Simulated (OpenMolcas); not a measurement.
**Au³⁺ among point charges: CASSCF and CASPT2 levels and susceptibility**

Aim: the splitting of the states of Au³⁺ in the field of 6 point charges, its lowest levels with spin-orbit coupling and its magnetic susceptibility.

The numbers are computed with OpenMolcas 26.06 (state-averaged CASSCF and CASPT2, spin-orbit coupling by RASSI with atomic mean-field integrals), except any that are marked as measured or tabulated.

### Step 1. The atom as given

```
Species                           : Au³⁺ (gold, Z = 79, 76 electrons)
Basis                             : ANO-RCC-VDZP [7s6p4d2f], 59 functions
Scalar Hamiltonian                : DKH2, point nucleus
Inactive shells                   : 1s 2s 2p 3s 3p 3d 4s 4p 4d 4f 5s 5p
Active space                      : 8 electrons in 5 orbitals (5d)
Some configurations of this space : 5d8
Orbitals                          : optimised for each spin and parity, averaged over all roots
```

Outer shells as boxes (Hund's rule):

5d8
```
5d [↑↓][↑↓][↑↓][↑ ][↑ ]
```

The ion sits among 6 point charges of -1.7 e arranged as an octahedron (Oh), 1.91 Å from the ion.

Each step is its own input file, run in one work folder so that later steps find the files of earlier ones. Labels, J, g values, rates, χT and fits are worked out afterwards by a script from the matrices that RASSI stores. The input lists half of the charges; inversion (Group=XYZ) makes the rest.

### Step 2. One- and two-electron integrals

a.inp reads:

```
&GATEWAY
Coord
1

Au 0.0 0.0 0.0
Basis=ANO-RCC-VDZP
Group=XYZ
NoMove
AngMom=0.0 0.0 0.0
AMFI
XField
3 Angstrom 0
1.910000 0.000000 0.000000 -1.700000
0.000000 1.910000 0.000000 -1.700000
0.000000 0.000000 1.910000 -1.700000
&SEWARD
```

The run is started by

```bash
> OMP_NUM_THREADS=1 MOLCAS_MEM=1689 MOLCAS_PROJECT=a pymolcas a.inp > a.log
```

Output:

```text
Basis set label: AU.ANO-RCC...7S6P4D2F.

      Electronic valence basis set:
      ------------------
      Associated Effective Charge  79.000000 au
      Associated Actual Charge     79.000000 au
      Nuclear Model: Point charge

      Shell  nPrim  nBasis  Cartesian Spherical Contaminant
         s      24       7        X
         p      21       6        X
         d      15       4                 X
         f      11       2                 X
                  Relativistic Douglas-Kroll-Hess integrals:
                    - DKH order of Hamiltonian: 2
                    - DKH order of Properties : 0
                  Atomic mean-field integrals
```

### Step 3. CASSCF: triplets of even parity, 10 roots

a.inp reads:

```
&RASSCF
FileOrb=start.orb
Symmetry=1
Spin=3
nActEl=8 0 0
Inactive=15 19
Ras2=5 0
CIRoot=10 10 1
SDav=10
CIMx=300
Iter=120 100
PrWF=0.3
OrbListing=Nothing
MaxOrb=0
>>> COPY $Project.JobIph JOB001
```

start.orb holds the contracted functions of the basis, ordered by shell, or the orbitals of the step before.

Output (excerpt; [...] marks lines left out):

```text
[...]
      Number of active orbitals                  5
[...]
      Spin quantum number                      1.0
[...]
      Active orbitals                            5   0
[...]
      Number of CSFs                            10
      Number of root(s) required                10
[...]
      Convergence after  8 iterations
[...]
      Natural orbitals and occupation numbers for root  1
      sym 1:   2.000000   2.000000   1.000000   2.000000   1.000000
      Natural orbitals and occupation numbers for root  2
      sym 1:   1.018565   2.000000   1.018565   1.981435   1.981435
      Natural orbitals and occupation numbers for root  3
      sym 1:   2.000000   1.806422   1.806422   1.193578   1.193578
::    RASSCF root number  1 Total energy: -19000.04760052
::    RASSCF root number  2 Total energy: -19000.00064655
::    RASSCF root number  3 Total energy: -19000.00064655
[...]
::    RASSCF root number  7 Total energy: -18999.97078628
::    RASSCF root number  8 Total energy: -18999.92010206
::    RASSCF root number  9 Total energy: -18999.92010206
::    RASSCF root number 10 Total energy: -18999.92010206
```

### Step 4. Reference wave functions, singlets of even parity, 15 roots

a.inp reads:

```
&RASSCF
FileOrb=start.orb
Symmetry=1
Spin=1
nActEl=8 0 0
Inactive=15 19
Ras2=5 0
CIRoot=15 15 1
SDav=15
CIMx=300
Iter=120 100
PrWF=0.3
OrbListing=Nothing
MaxOrb=0
>>> COPY $Project.JobIph JOB002
```

Output (excerpt; [...] marks lines left out):

```text
[...]
      Number of active orbitals                  5
[...]
      Spin quantum number                      0.0
[...]
      Active orbitals                            5   0
[...]
      Number of CSFs                            15
      Number of root(s) required                15
[...]
      Convergence after  7 iterations
[...]
      Natural orbitals and occupation numbers for root  1
      sym 1:   1.022256   1.970411   1.022256   1.991161   1.993916
      Natural orbitals and occupation numbers for root  2
      sym 1:   1.022256   1.999914   1.022256   1.979164   1.976409
      Natural orbitals and occupation numbers for root  3
      sym 1:   1.235105   1.223841   1.780481   1.999299   1.761275
::    RASSCF root number  1 Total energy: -18999.97932959
::    RASSCF root number  2 Total energy: -18999.97932959
::    RASSCF root number  3 Total energy: -18999.93649737
[...]
::    RASSCF root number 12 Total energy: -18999.87915913
::    RASSCF root number 13 Total energy: -18999.87915913
::    RASSCF root number 14 Total energy: -18999.87915913
::    RASSCF root number 15 Total energy: -18999.76815594
```

### Step 5. State interaction with spin-orbit coupling

a.inp reads:

```
&RASSI
NrOfJobIphs=2 10 15
1 2 3 4 5 6 7 8 9 10
1 2 3 4 5 6 7 8 9 10 11 12 13 14 15
IphNames
JOB001
JOB002
EJob
SpinOrbit
DIPRint=1.0
SOCoupling=1000.0
Subsets=2
Property=9
'ANGMOM' 1 'ANGMOM' 2 'ANGMOM' 3 'MLTPL  1' 1 'MLTPL  1' 2 'MLTPL  1' 3
'AMFI' 1 'AMFI' 2 'AMFI' 3
SOProperty=3
'ANGMOM' 1 'ANGMOM' 2 'ANGMOM' 3
```

The run is started by

```bash
> OMP_NUM_THREADS=1 MOLCAS_MEM=1689 MOLCAS_PROJECT=a pymolcas a.inp > a.log
```

Output:

```text
SPIN-FREE ENERGIES:
  (Shifted by EMIN (a.u.) =     -19000.0476005203)

 SF State       Relative EMIN(au)   Rel lowest level(eV)    D:o, cm**(-1)      L_eff

     1             0.0000000000        0.0000000000              0.0000         3.0
     2             0.0469539662        1.2776825103          10305.2044         3.0
     3             0.0469539662        1.2776825103          10305.2044         3.0
     4             0.0469539662        1.2776825103          10305.2044         3.0
    11             0.0682709319        1.8577466963          14983.7376         2.7
    12             0.0682709319        1.8577466963          14983.7376         2.7
     7             0.0768142369        2.0902218704          16858.7763         2.8
     5             0.0768142369        2.0902218704          16858.7763         2.8
     6             0.0768142369        2.0902218704          16858.7763         2.8
    13             0.1111031467        3.0232706386          24384.3222         2.5
    14             0.1111031467        3.0232706386          24384.3222         2.5
    15             0.1111031467        3.0232706386          24384.3222         2.5
    16             0.1124207632        3.0591248100          24673.5056         3.8
     8             0.1274984632        3.4694099279          27982.6782         1.5
     9             0.1274984632        3.4694099279          27982.6782         1.5
    10             0.1274984632        3.4694099279          27982.6782         1.5
    17             0.1317786173        3.5858788537          28922.0634         4.0
    18             0.1317786173        3.5858788537          28922.0634         4.0
    19             0.1317786173        3.5858788537          28922.0634         4.0
    20             0.1667864866        4.5384915075          36605.4027         3.5
    21             0.1667864866        4.5384915075          36605.4027         3.5
    22             0.1684413914        4.5835237621          36968.6123         3.7
    23             0.1684413914        4.5835237621          36968.6123         3.7
    24             0.1684413914        4.5835237621          36968.6123         3.7
    25             0.2794445832        7.6040744879          61330.9969         0.8
     Dipole printing threshold changed to   1.00000000E+00
Eigenvalues of complex Hamiltonian:
   -----------------------------------
  (Shifted by EMIN (a.u.) =     -19000.0476005203)

 SO State       Relative EMIN(au)   Rel lowest level(eV)    D:o, cm**(-1)     J-value

     1            -0.0251312048        0.0000000000              0.0000         3.4
     2            -0.0251312048        0.0000000000              0.0000         2.9
     3            -0.0251312048        0.0000000000              0.0000         2.9
     4             0.0080504290        0.9029182533           7282.5268         3.3
     5             0.0080504290        0.9029182530           7282.5268         2.7
     6             0.0181979473        1.1790462947           9509.6497         3.6
     7             0.0181979473        1.1790462940           9509.6497         3.6
     8             0.0181979473        1.1790462938           9509.6497         1.7
     9             0.0318250380        1.5498583221          12500.4504         3.1
    10             0.0355541528        1.6513327057          13318.8965         2.0
    11             0.0355541528        1.6513327062          13318.8965         2.0
    12             0.0457344550        1.9283528400          15553.2146         2.1
    13             0.0457344550        1.9283528399          15553.2146         1.8
    14             0.0457344549        1.9283528391          15553.2146         2.1
    15             0.0596678271        2.3074992104          18611.2363         2.4
    16             0.0759401946        2.7502928873          22182.6081         2.2
    17             0.0759401946        2.7502928867          22182.6081         2.1
    18             0.0759401946        2.7502928874          22182.6081         2.8
    19             0.0828819234        2.9391869505          23706.1415         2.2
    20             0.0828819234        2.9391869510          23706.1415         2.2
    21             0.0828819234        2.9391869504          23706.1415         1.9
    22             0.0963255393        3.3050063766          26656.6741         1.3
    23             0.0963255393        3.3050063767          26656.6741         1.8
    24             0.0963255393        3.3050063765          26656.6741         1.9
    25             0.1131752615        3.7635106755          30354.7607         2.2
    26             0.1226736610        4.0219752934          32439.4184         2.3
    27             0.1226736610        4.0219752939          32439.4184         2.3
    28             0.1331650078        4.3074593825          34742.0029         1.4
    29             0.1331650078        4.3074593824          34742.0029         2.6
    30             0.1331650078        4.3074593822          34742.0029         2.6
    31             0.1334418861        4.3149936244          34802.7707         2.1
    32             0.1350991099        4.3600889826          35166.4893         2.0
    33             0.1350991099        4.3600889818          35166.4893         1.6
    34             0.1430282730        4.5758525029          36906.7394         2.6
    35             0.1430282730        4.5758525028          36906.7394         2.7
    36             0.1430282730        4.5758525029          36906.7394         1.6
    37             0.1562145250        4.9346686966          39800.7872         2.7
    38             0.1562145250        4.9346686971          39800.7872         2.9
    39             0.1562145250        4.9346686972          39800.7872         2.7
    40             0.1849467321        5.7165118818          46106.7778         2.4
    41             0.1849467321        5.7165118821          46106.7778         2.4
Weights of the five most important spin-orbit-free states for each spin-orbit state.

 SO State  Total energy (au)           Spin-free states, spin, and weights
 -------------------------------------------------------------------------------------------------------
    1        -0.025131       1 1.0  0.7444    3 1.0  0.1080    4 1.0  0.1043   14 0.0  0.0097   23 0.0  0.0089
    2        -0.025131       1 1.0  0.7444    2 1.0  0.1077    4 1.0  0.1026   24 0.0  0.0075   13 0.0  0.0072
    3        -0.025131       1 1.0  0.7444    2 1.0  0.1045    3 1.0  0.1023   15 0.0  0.0124    4 1.0  0.0096
    4         0.008050       2 1.0  0.4773    4 1.0  0.1285    3 1.0  0.1246   11 0.0  0.1165    5 1.0  0.0378
    5         0.008050       3 1.0  0.3623    4 1.0  0.3584   12 0.0  0.1165    6 1.0  0.0493   11 0.0  0.0335
    6         0.018198       2 1.0  0.3146    3 1.0  0.2227    5 1.0  0.1514    6 1.0  0.1497    4 1.0  0.0919
    7         0.018198       2 1.0  0.2899    4 1.0  0.2288    7 1.0  0.1511    6 1.0  0.1509    3 1.0  0.1105
    8         0.018198       4 1.0  0.3085    3 1.0  0.2960    5 1.0  0.1506    7 1.0  0.1500   18 0.0  0.0444
    9         0.031825       5 1.0  0.2870    6 1.0  0.2870    7 1.0  0.2870   16 0.0  0.1122    9 1.0  0.0084
   10         0.035554      12 0.0  0.4088    5 1.0  0.2572    6 1.0  0.1487   11 0.0  0.0408   20 0.0  0.0398
   11         0.035554      11 0.0  0.4088    7 1.0  0.2638    6 1.0  0.1354   12 0.0  0.0408   21 0.0  0.0398
   12         0.045734       2 1.0  0.2310    4 1.0  0.1753    1 1.0  0.1280   14 0.0  0.0977   13 0.0  0.0825
```

Time for these steps: 7.1 s (1 thread of Intel Xeon Platinum 8488C (Sapphire Rapids), shared host).

Spin-free states, with their symmetry labels:

```tsv
state	degeneracy	E (cm-1)	free-ion L (%)
3A2	1	0	F (100)
3T2	3	10305	F (100)
1E	2	14984	D (72)
3T1	3	16859	F (84)
1T2	3	24384	D (81)
1A1	1	24674	G (93)
3T1	3	27983	P (84)
1T1	3	28922	G (100)
1E	2	36605	G (72)
1T2	3	36969	G (81)
1A1	1	61331	S (93)
```

With spin-orbit coupling:

```tsv
E (cm-1)	Degeneracy	Label	2S+1
0.0	3	T2	3
7283	2	E	3
9510	3	T1	3
12500	1	A1	3
13319	2	E	3
15553	3	T2	3
18611	1	A2	3
22183	3	T1	3
23706	3	T2	3
26657	3	T2	3
30355	1	A1	1
32439	2	E	3
34742	3	T1	3
34803	1	A1	3
35166	2	E	3
36907	3	T1	3
39801	3	T2	1
46107	2	E	1
46667	3	T2	1
72460	1	A1	1
```

Powder χT (cm³ K/mol): 2.31 at 2 K, 2.31 at 5 K, 2.32 at 10 K, 2.32 at 20 K, 2.32 at 50 K, 2.33 at 100 K, 2.34 at 150 K, 2.36 at 200 K, 2.37 at 250 K, 2.38 at 300 K.

A ligand-field fit to the states below 45000 cm-1 gives 10Dq = 9958 cm-1, B = 930 cm-1 and C = 3742 cm-1 (C/B = 4.02), with a deviation of 137 cm-1.

Orbitals of the lowest block (energies include the constant potential of the surroundings):

```tsv
shell	space	energy (hartree)	mean occupation	⟨r²⟩ (bohr²)
1s	inactive	-2974.4765	2.000	0.000362
2s	inactive	-529.5943	2.000	0.00591
2p	inactive	-460.1080	6.000	0.00497
3s	inactive	-126.3990	2.000	0.0385
3p	inactive	-105.7690	6.000	0.0394
3d	inactive	-82.5545	10.000	0.0330
4s	inactive	-27.6287	2.000	0.187
4p	inactive	-20.7065	6.000	0.212
4d	inactive	-11.9927	10.000	0.242
4f	inactive	-2.3328	14.000	0.296
5s	inactive	-3.2078	2.000	0.991
5p	inactive	-1.2554	6.000	1.29
5d	RAS2		8.000	2.46
```

(Part 1 of 2 ends here.)
